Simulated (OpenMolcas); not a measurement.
**Mn³⁺ among point charges: CASSCF and CASPT2 levels and susceptibility**

Aim: the splitting of the states of Mn³⁺ in the field of 6 point charges, its lowest levels with spin-orbit coupling and its magnetic susceptibility.

Program: OpenMolcas 26.06. Level of theory: state-averaged CASSCF and CASPT2, spin-orbit coupling by RASSI with atomic mean-field integrals. These are calculated values, not measurements, unless marked.

## 1. What is computed

```
Species                           : Mn³⁺ (manganese, Z = 25, 22 electrons)
Basis                             : ANO-RCC-VTZP [6s5p3d2f1g], 59 functions
Scalar Hamiltonian                : DKH2, point nucleus
Inactive shells                   : 1s 2s 2p 3s 3p
Active space                      : 4 electrons in 5 orbitals (3d)
Some configurations of this space : 3d4
Orbitals                          : optimised for each spin and parity, averaged over all roots
```

The outer shells:

3d4
```
3d [↑ ][↑ ][↑ ][↑ ][  ]
```

The ion sits among 6 point charges of -1 e arranged as a trigonal prism (D3h), 1.7 Å from the ion, with a polar angle of 55.0° against the regular 49.1°.

Each step is its own input file, run in one work folder so that later steps find the files of earlier ones. Labels, J, g values, rates, χT and fits are worked out afterwards by a script from the matrices that RASSI stores.

## 2. Basis and integrals

Contents of a.inp:

```
&GATEWAY
Coord
1

Mn 0.0 0.0 0.0
Basis=ANO-RCC-VTZP
Group=NoSym
NoMove
AngMom=0.0 0.0 0.0
AMFI
XField
6 Angstrom 0
1.392422 0.000000 0.975274 -1.000000
-0.696211 1.205873 0.975274 -1.000000
-0.696211 -1.205873 0.975274 -1.000000
1.392422 0.000000 -0.975274 -1.000000
-0.696211 1.205873 -0.975274 -1.000000
-0.696211 -1.205873 -0.975274 -1.000000
&SEWARD
```

Command:

```bash
OMP_NUM_THREADS=1 MOLCAS_MEM=1689 MOLCAS_PROJECT=a pymolcas a.inp > a.log
```

The log of the run:

```text
Basis set label: MN.ANO-RCC...6S5P3D2F1G.

      Electronic valence basis set:
      ------------------
      Associated Effective Charge  25.000000 au
      Associated Actual Charge     25.000000 au
      Nuclear Model: Point charge

      Shell  nPrim  nBasis  Cartesian Spherical Contaminant
         s      21       6        X
         p      15       5        X
         d      10       3                 X
         f       6       2                 X
         g       4       1                 X
                  Relativistic Douglas-Kroll-Hess integrals:
                    - DKH order of Hamiltonian: 2
                    - DKH order of Properties : 0
                  Atomic mean-field integrals
```

## 3. Reference wave functions, quintets, 5 roots

Contents of a.inp:

```
&RASSCF
FileOrb=start.orb
Symmetry=1
Spin=5
nActEl=4 0 0
Inactive=9
Ras2=5
CIRoot=5 5 1
SDav=5
CIMx=300
Iter=120 100
PrWF=0.3
OrbListing=Nothing
MaxOrb=0
>>> COPY $Project.JobIph JOB001
```

start.orb holds the contracted functions of the basis, ordered by shell, or the orbitals of the step before.

The log of the run, shortened:

```text
[...]
      Number of active orbitals                  5
[...]
      Spin quantum number                      2.0
[...]
      Active orbitals                            5
[...]
      Number of CSFs                             5
      Number of root(s) required                 5
[...]
      Convergence after  8 iterations
[...]
      Natural orbitals and occupation numbers for root  1
      sym 1:   1.000000   0.000000   1.000000   1.000000   1.000000
      Natural orbitals and occupation numbers for root  2
      sym 1:   1.000000   1.000000   1.000000   0.000000   1.000000
      Natural orbitals and occupation numbers for root  3
      sym 1:   1.000000   1.000000   1.000000   1.000000   0.000000
::    RASSCF root number  1 Total energy:  -1161.02153140
::    RASSCF root number  2 Total energy:  -1161.02153140
::    RASSCF root number  3 Total energy:  -1161.01583303
::    RASSCF root number  4 Total energy:  -1161.01583303
::    RASSCF root number  5 Total energy:  -1161.00998443
```

## 4. Reference wave functions, triplets, 45 roots

Contents of a.inp:

```
&RASSCF
FileOrb=start.orb
Symmetry=1
Spin=3
nActEl=4 0 0
Inactive=9
Ras2=5
CIRoot=45 45 1
SDav=45
CIMx=300
Iter=120 100
PrWF=0.3
OrbListing=Nothing
MaxOrb=0
>>> COPY $Project.JobIph JOB002
```

The log of the run, shortened:

```text
[...]
      Number of active orbitals                  5
[...]
      Spin quantum number                      1.0
[...]
      Active orbitals                            5
[...]
      Number of CSFs                            45
      Number of root(s) required                45
[...]
      Convergence after  7 iterations
[...]
      Natural orbitals and occupation numbers for root  1
      sym 1:   0.911826   0.196443   1.783464   0.196443   0.911826
      Natural orbitals and occupation numbers for root  2
      sym 1:   0.777963   0.801469   1.315882   0.306637   0.798048
      Natural orbitals and occupation numbers for root  3
      sym 1:   0.814339   0.306637   1.314811   0.801469   0.762744
::    RASSCF root number  1 Total energy:  -1160.92106266
::    RASSCF root number  2 Total energy:  -1160.91600947
::    RASSCF root number  3 Total energy:  -1160.91600947
[...]
::    RASSCF root number 27 Total energy:  -1160.87915162
::    RASSCF root number 28 Total energy:  -1160.87855791
::    RASSCF root number 29 Total energy:  -1160.87718578
::    RASSCF root number 30 Total energy:  -1160.87718578
```

## 5. Reference wave functions, singlets, 50 roots

Contents of a.inp:

```
&RASSCF
FileOrb=start.orb
Symmetry=1
Spin=1
nActEl=4 0 0
Inactive=9
Ras2=5
CIRoot=50 50 1
SDav=50
CIMx=300
Iter=120 100
PrWF=0.3
OrbListing=Nothing
MaxOrb=0
>>> COPY $Project.JobIph JOB003
```

The log of the run, shortened:

```text
[...]
      Number of active orbitals                  5
[...]
      Spin quantum number                      0.0
[...]
      Active orbitals                            5
[...]
      Number of CSFs                            50
      Number of root(s) required                50
[...]
      Convergence after  7 iterations
[...]
      Natural orbitals and occupation numbers for root  1
      sym 1:   0.077931   0.999953   1.843109   0.079069   0.999938
      Natural orbitals and occupation numbers for root  2
      sym 1:   0.079069   0.999943   1.843109   0.077931   0.999949
      Natural orbitals and occupation numbers for root  3
      sym 1:   0.521346   0.835074   1.287162   0.521346   0.835073
::    RASSCF root number  1 Total energy:  -1160.87112026
::    RASSCF root number  2 Total energy:  -1160.87112026
::    RASSCF root number  3 Total energy:  -1160.86401639
[...]
::    RASSCF root number 27 Total energy:  -1160.80721156
::    RASSCF root number 28 Total energy:  -1160.79915249
::    RASSCF root number 29 Total energy:  -1160.77668332
::    RASSCF root number 30 Total energy:  -1160.77668332
```

## 6. RASSI: spin-orbit coupling between the states

Contents of a.inp:

```
&RASSI
NrOfJobIphs=3 5 45 50
1 2 3 4 5
1 2 3 4 5 6 7 8 9 10 11 12 13 14 15 16 17 18 19 20 21 22 23 24 25 26 27
28 29 30 31 32 33 34 35 36 37 38 39 40 41 42 43 44 45
1 2 3 4 5 6 7 8 9 10 11 12 13 14 15 16 17 18 19 20 21 22 23 24 25 26 27
28 29 30 31 32 33 34 35 36 37 38 39 40 41 42 43 44 45 46 47 48 49 50
IphNames
JOB001
JOB002
JOB003
EJob
SpinOrbit
DIPRint=1.0
SOCoupling=1000.0
Subsets=2
Property=9
'ANGMOM' 1 'ANGMOM' 2 'ANGMOM' 3 'MLTPL  1' 1 'MLTPL  1' 2 'MLTPL  1' 3
'AMFI' 1 'AMFI' 2 'AMFI' 3
SOProperty=3
'ANGMOM' 1 'ANGMOM' 2 'ANGMOM' 3
```

Command:

```bash
OMP_NUM_THREADS=1 MOLCAS_MEM=1689 MOLCAS_PROJECT=a pymolcas a.inp > a.log
```

The log of the run, shortened:

```text
SPIN-FREE ENERGIES:
  (Shifted by EMIN (a.u.) =      -1161.0215314044)
 SF State       Relative EMIN(au)   Rel lowest level(eV)    D:o, cm**(-1)      L_eff
     1             0.0000000000        0.0000000000              0.0000         2.0
     2             0.0000000010        0.0000000263              0.0002         2.0
     3             0.0056983745        0.1550606706           1250.6487         2.0
     4             0.0056983762        0.1550607160           1250.6490         2.0
     5             0.0115469743        0.3142091786           2534.2679         2.0
     6             0.1004687395        2.7338936768          22050.3396         4.5
     7             0.1055219347        2.8713981220          23159.3877         4.8
     8             0.1055219347        2.8713981220          23159.3877         4.8
     9             0.1058443736        2.8801721325          23230.1549         5.0
    10             0.1058443736        2.8801721325          23230.1549         5.0
[...]
Eigenvalues of complex Hamiltonian:
   -----------------------------------
  (Shifted by EMIN (a.u.) =      -1161.0215314044)
 SO State       Relative EMIN(au)   Rel lowest level(eV)    D:o, cm**(-1)     J-value
     1            -0.0010521608        0.0000000015              0.0000         2.0
     2            -0.0010521609        0.0000000000              0.0000         2.0
     3            -0.0009689811        0.0022634364             18.2558         2.0
     4            -0.0006630853        0.0105872855             85.3922         2.4
     5            -0.0004129556        0.0173936622            140.2893         2.4
     6            -0.0004129546        0.0173936883            140.2896         2.4
     7             0.0000622189        0.0303238197            244.5781         2.2
     8             0.0000622189        0.0303238181            244.5781         2.2
     9             0.0006756881        0.0470171663            379.2190         2.0
    10             0.0006756891        0.0470171925            379.2192         2.0
    11             0.0040575754        0.1390430065           1121.4575         1.9
[...]
```

Time for these steps: 33 s (1 thread of AMD EPYC 7R13 (Zen 3), shared host).

Spin-free states, with their symmetry labels:

```csv
state,degeneracy,E (cm-1),free-ion L (%)
5E,2,0,D (100)
5E,2,1251,D (100)
5A1,1,2534,D (100)
3A2,1,22050,H (76)
3E,2,23159,H (92)
3E,2,23230,H (100)
3A2,1,24109,H (72)
3A1,1,24129,H (72)
3E,2,24262,H (96)
3E,2,25303,H (99)
3E,2,26274,P (68)
3A2,1,26755,P (44)
3E,2,27875,F (64)
3A2,1,28082,F (44)
3A1,1,28095,F (43)
3E,2,28315,F (86)
3A2,1,28497,F (55)
3A1,1,29667,G (63)
3A2,1,29679,G (65)
3E,2,29885,G (88)
3E,2,31249,G (99)
3A1,1,31379,G (100)
3E,2,31680,G (79)
1E,2,33011,I (74)
```

With spin-orbit coupling:

| E (cm-1) | Degeneracy | Label | 2S+1 | g |
| --- | --- | --- | --- | --- |
| 0.0 | 2 | E | 5 | 0.00 0.00 5.83 |
| 18.3 | 1 | A1 | 5 |  |
| 85.4 | 1 | A2 | 5 |  |
| 140.3 | 2 | E | 5 | 0.00 0.00 2.11 |
| 244.6 | 2 | E | 5 | 0.00 0.00 5.95 |
| 379.2 | 2 |  | 5 | 0.00 0.00 9.97 |
| 1121 | 1 | A1 | 5 |  |
| 1125 | 1 | A2 | 5 |  |
| 1326 | 2 | E | 5 | 0.00 0.00 0.07 |
| 1510 | 2 | E | 5 | 0.00 0.00 4.06 |
| 1679 | 2 |  | 5 | 0.00 0.00 8.04 |
| 1834 | 2 | E | 5 | 0.00 0.00 12.00 |
| 2772 | 2 | E | 5 | 0.00 0.00 7.99 |
| 2796 | 2 | E | 5 | 0.00 0.00 3.99 |
| 2804 | 1 | A1 | 5 |  |
| 22148 | 1 | A1 | 3 |  |
| 22234 | 2 | E | 3 | 0.00 0.00 3.95 |
| 23227 | 2 | E | 3 | 0.00 0.00 5.98 |
| 23293 | 1 | A2 | 3 |  |
| 23356 | 1 | A1 | 3 |  |
| 23364 | 2 | E | 3 | 0.00 0.00 1.98 |
| 23422 | 2 | E | 3 | 0.00 0.00 5.97 |
| 23437 | 2 | E | 3 | 0.00 0.00 9.95 |
| 23633 | 2 |  | 3 | 0.00 0.00 13.98 |

The table of states holds 24 of 66 computed; the rest, higher up, is left out. Labels of spin-orbit levels are those of the rotation subgroup (D3 for D3h). Principal g values are given for doublets only; a zero marks a field direction without first-order Zeeman splitting.

Powder χT (cm³ K/mol): 1.15 at 2 K, 1.28 at 5 K, 1.42 at 10 K, 1.54 at 20 K, 1.68 at 50 K, 1.87 at 100 K, 2.03 at 150 K, 2.16 at 200 K, 2.26 at 250 K, 2.35 at 300 K.

Orbitals of the lowest block (energies include the constant potential of the surroundings):

```csv
shell,space,energy (hartree),mean occupation,⟨r²⟩ (bohr²)
1s,inactive,-241.9930,2.000,0.00495
2s,inactive,-29.0613,2.000,0.0910
2p,inactive,-24.4178,6.000,0.0745
3s,inactive,-3.3594,2.000,0.820
3p,inactive,-1.9553,6.000,0.933
3d,RAS2,,4.000,1.33
```

(Part 1 of 2 ends here.)
